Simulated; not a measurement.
A run of the program is set up as follows.

The input input.yaml:

```yaml
crystal:
  lattice:
    - [0.0, 2.967667, 2.967667]
    - [2.967667, 0.0, 2.967667]
    - [2.967667, 2.967667, 0.0]
  atoms:
    - { symbol: Te, position: [0.5, 0.5, 0.5] }
    - { symbol: As, position: [0.0, 0.0, 0.0] }
hamiltonian:
  xc: r2scan
  pseudopotentials: { kind: paw }
kpoints:
  mp_grid: { grid: [8, 8, 8] }
scf:
  occupations: { method: fermi_dirac, width: 0.05 }
output:
  forces: true
  stress: true
  eigenvalues: true
relax:
  f_tol: 0.01
  max_steps: 40
  cell: { stress_tol: 0.05, p_target: 20.0 }
```

Potentials or basis: built-in PAW.

Command:

```console
$ dft run input.yaml --threads 2 --pin off --max-ram 5632MiB --backend cpu --events-out ev --progress --plain --runs-dir out
```

Q: Predict the space group after relaxing (to 0.05 Å).

A: Fm-3m (No. 225).

Q: Predict the relaxed cell.

A: a = 3.915 Å, b = 3.915 Å, c = 3.915 Å, α = 60.00°, β = 60.00°, γ = 60.00°.

Final structure:
```
Te As
1.0
     0.00000    2.76817    2.76817
     2.76817    0.00000    2.76817
     2.76817    2.76817    0.00000
Te As
1 1
Direct
  0.50000 0.50000 0.50000
  0.00000 0.00000 0.00000
```

 The run has no spin-orbit coupling, so splittings on Te are missing.

The r2SCAN cell relaxation behind this (2 atoms in its input) took 13 s on 2 threads of AMD EPYC 7R43 (Zen 3), with a peak memory of 0.55 GiB. The host was shared with other jobs. The program was a development build.
